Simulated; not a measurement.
# Nb2O5: the cost of one run

Method: DFT, PBE, plane-wave PAW, default files, scalar-relativistic, frozen cores.

### Step 1. The system as given

Symmetry: C2/c, No. 15, monoclinic system. Conventional cell: a = 12.730 Å, b = 4.880 Å, c = 5.560 Å, α = 90.00°, β = 105.05°, γ = 90.00°. Nb (site symmetry 1) has 6 O at 1.81 to 2.19 Å as nearest neighbours. Around O (site symmetry 1) lie 2 Nb at 1.81 to 2.06 Å. Around O (site symmetry 1) lie 3 Nb at 1.94 to 2.19 Å. O (site symmetry 2) has 2 Nb at 1.91 Å as nearest neighbours.

Structure file:

```
Nb O
1.0
     6.36500   -2.44000    0.00000
     6.36500    2.44000    0.00000
    -1.44372    0.00000    5.36929
Nb O
4 10
Direct
  0.37800 0.90200 0.74900
  0.09800 0.62200 0.75100
  0.62200 0.09800 0.25100
  0.90200 0.37800 0.24900
  0.44300 0.33500 0.53100
  0.66500 0.55700 0.96900
  0.55700 0.66500 0.46900
  0.33500 0.44300 0.03100
  0.72100 0.86900 0.87500
  0.13100 0.27900 0.62500
  0.27900 0.13100 0.12500
  0.86900 0.72100 0.37500
  0.09900 0.90100 0.75000
  0.90100 0.09900 0.25000
```

The earlier run gave: gap on the mesh 2.68 eV, largest force 0.390 eV/Å, pressure 5.6 GPa.

The printed gradients, by site:

| site | atoms | first shell | V_zz (10²¹ V/m²) | η | C_Q (MHz) |
| --- | --- | --- | --- | --- | --- |
| Nb | 1, 2, 3, 4 | 6 O at 1.81–2.19 Å | 6.49 | 0.49 | -50.2 (⁹³Nb) |
| O5 | 5, 6, 7, 8 | 2 Nb at 1.81–2.06 Å, angle 154° | 1.13 | 0.88 | -0.701 (¹⁷O) |
| O9 | 9, 10, 11, 12 | 3 Nb at 1.94–2.19 Å | -3.49 | 0.26 | 2.16 (¹⁷O) |
| O13 | 13, 14 | 2 Nb at 1.91 Å, angle 138°; also 2 Nb at 3.32 Å | -2.11 | 0.92 | 1.30 (¹⁷O) |

V_zz is the principal component of the electric field gradient with the largest magnitude, η = (V_xx − V_yy)/V_zz and C_Q = eQV_zz/h. Q values from Pyykkö, Mol. Phys. 116, 1328 (2018).

### Step 2. Z stretched by -3 %, ions relaxed

input.yaml reads:

```yaml
crystal:
  lattice:
    - [6.365, -2.44, 0.0]
    - [6.365, 2.44, 0.0]
    - [-1.44372, 0.0, 5.2082113]
  atoms:
    - { symbol: Nb, position: [0.3809943678, 0.8982385727, 0.7479010087] }
    - { symbol: Nb, position: [0.1017614273, 0.6190056322, 0.7520989913] }
    - { symbol: Nb, position: [0.6190056322, 0.1017614273, 0.2520989913] }
    - { symbol: Nb, position: [0.8982385727, 0.3809943678, 0.2479010087] }
    - { symbol: O, position: [0.4484687152, 0.3359152293, 0.533359625] }
    - { symbol: O, position: [0.6640847707, 0.5515312848, 0.966640375] }
    - { symbol: O, position: [0.5515312848, 0.6640847707, 0.466640375] }
    - { symbol: O, position: [0.3359152293, 0.4484687152, 0.033359625] }
    - { symbol: O, position: [0.7219989364, 0.8665039224, 0.8718169941] }
    - { symbol: O, position: [0.1334960776, 0.2780010636, 0.6281830059] }
    - { symbol: O, position: [0.2780010636, 0.1334960776, 0.1281830059] }
    - { symbol: O, position: [0.8665039224, 0.7219989364, 0.3718169941] }
    - { symbol: O, position: [0.0971174139, 0.9028825861, 0.75] }
    - { symbol: O, position: [0.9028825861, 0.0971174139, 0.25] }
kpoints:
  mp_grid: { grid: [5, 5, 5] }
scf:
  occupations: { method: fermi_dirac, width: 0.02 }
hamiltonian:
  xc: pbe
  pseudopotentials: { kind: paw, frozen_core: stored }
output:
  forces: true
  stress: true
  populations: true
  efg: { quadrupole_moments_barn: { Nb: -0.32, O: -0.02558 } }
  write_density: true
  write_potential: true
  elf: true
  volumetric_format: npy
relax:
  f_tol: 0.02
  max_steps: 60
```

On the command line:

```bash
$ dft run input.yaml --threads 4 --pin off --max-ram 8192MiB --backend cpu --events-out ev --progress --plain --runs-dir out
```

**Question.** How long does this run take on 4 threads of Intel Xeon Platinum 8488C (Sapphire Rapids), shared host, and how much memory does it need?

About 23 s, with a peak of 0.88 GiB.
